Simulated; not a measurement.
# GePt3: a trial structure relaxed

Aim: relax GePt3 from this start, structure listed in a database for this formula (C2/m, No. 12), and see where it ends.

Method: DFT PBE, scalar-relativistic, plane waves, PAW.

## (1) The starting structure

It takes space group C2/m (No. 12, monoclinic). The conventional cell has a = 7.830 Å, b = 7.825 Å, c = 5.588 Å, α = 90.00°, β = 134.36°, γ = 90.00°. Ge (site symmetry m) is surrounded by 8 Pt at 2.49 to 2.78 Å. Pt (site symmetry 2) has 4 Ge at 2.76 to 2.78 Å and 8 Pt at 2.83 to 2.84 Å as nearest neighbours. Pt (site symmetry m) is surrounded by 2 Ge at 2.49 to 2.50 Å and 8 Pt at 2.83 to 2.84 Å. Pt (site symmetry 2) is surrounded by 2 Ge at 2.50 Å and 8 Pt at 2.83 to 2.84 Å.

Cell or atoms stand a little off a more symmetric structure (I4/mcm at a tolerance of 0.3 Å), so results at this geometry aren't those of that ideal crystal.

As a file:

```cif
data_structure
_symmetry_space_group_name_H-M 'C2/m'
_symmetry_Int_Tables_number 12
_cell_length_a 7.8302
_cell_length_b 7.8248
_cell_length_c 5.5883
_cell_angle_alpha 90.000
_cell_angle_beta 134.360
_cell_angle_gamma 90.000
_cell_volume 244.80
loop_
_atom_site_label
_atom_site_type_symbol
_atom_site_symmetry_multiplicity
_atom_site_Wyckoff_symbol
_atom_site_fract_x
_atom_site_fract_y
_atom_site_fract_z
_atom_site_occupancy
Ge1 Ge 4 i 0.75129 0.50000 0.50012 1
Pt1 Pt 4 h 0.00000 0.74920 0.50000 1
Pt2 Pt 4 i 0.19280 0.50000 0.00227 1
Pt3 Pt 4 g 0.00000 0.19158 0.00000 1
```

## (2) Probe: one point at the start

input.yaml

```yaml
crystal:
  lattice:
    - [3.9151027335, -3.9123824958, 0.0]
    - [3.9151027335, 3.9123824958, 0.0]
    - [-3.9070935494, 0.0, 3.9954103287]
  atoms:
    - { symbol: Ge, position: [0.25128952, 0.25128952, 0.50011858] }
    - { symbol: Ge, position: [0.74871048, 0.74871048, 0.49988142] }
    - { symbol: Pt, position: [0.25079966, 0.74920034, 0.5] }
    - { symbol: Pt, position: [0.74920034, 0.25079966, 0.5] }
    - { symbol: Pt, position: [0.69280135, 0.69280135, 0.0022675] }
    - { symbol: Pt, position: [0.30719865, 0.30719865, 0.9977325] }
    - { symbol: Pt, position: [0.8084247, 0.1915753, 0.0] }
    - { symbol: Pt, position: [0.1915753, 0.8084247, 0.0] }
basis:
  ecutwfc: 420
kpoints:
  mp_grid: { grid: [4, 4, 4] }
hamiltonian:
  xc: pbe
scf:
  occupations: { method: gaussian, width: 0.1 }
  lower_state_search: "off"
output:
  forces: true
  stress: true
  eigenvalues: true
```

Started as:

```sh
$ dft run input.yaml --threads 4 --pin off --max-ram 8192MiB --backend cpu --events-out ev --progress --plain --runs-dir out
```

Standard output, cut to the lines that bear on the results:

```text
[...]
SCF converged after 7 iterations
Free energy (F): -83730.482641 eV
[...]
E sigma→0 (E₀):  -83730.473663 eV
Entropy (-TS):   -0.017957 eV (-2.245 meV/atom)
Fermi energy:    21.036156 eV
[...]
--- Forces (eV/Å), atoms counted from 1 ---
  atom   1  Ge     0.01276195    -0.00000000     0.00354133
  atom   2  Ge    -0.01276195     0.00000000    -0.00354133
  atom   3  Pt     0.00000000    -0.00715799    -0.00000000
  atom   4  Pt    -0.00000000     0.00715799     0.00000000
  atom   5  Pt     0.18477837     0.00000000     0.00579069
  atom   6  Pt    -0.18477837    -0.00000000    -0.00579069
  atom   7  Pt     0.00000000     0.19442868    -0.00000000
  atom   8  Pt    -0.00000000    -0.19442868     0.00000000
[...]
--- Stress (GPa, compression-positive) ---
        4.659146       0.000000      -0.020561
        0.000000       4.717824      -0.000000
       -0.020561      -0.000000       6.422600
  P = ⅓ Tr σ = 5.2665 GPa (52.665 kbar)
--- Band table (eV; the first three rows and the last of 24) ---
[...]
```

Wall time 1.6 s (4 threads of Intel Xeon 6975P-C (Granite Rapids), shared host); peak memory 0.66 GiB.

From the probe: pressure 5.3 GPa, largest force 0.19 eV/Å, gap on this mesh none (metal). Stress or forces are large, so a loose relaxation on a coarse mesh comes first.

(Continued in part 2 of 4.)
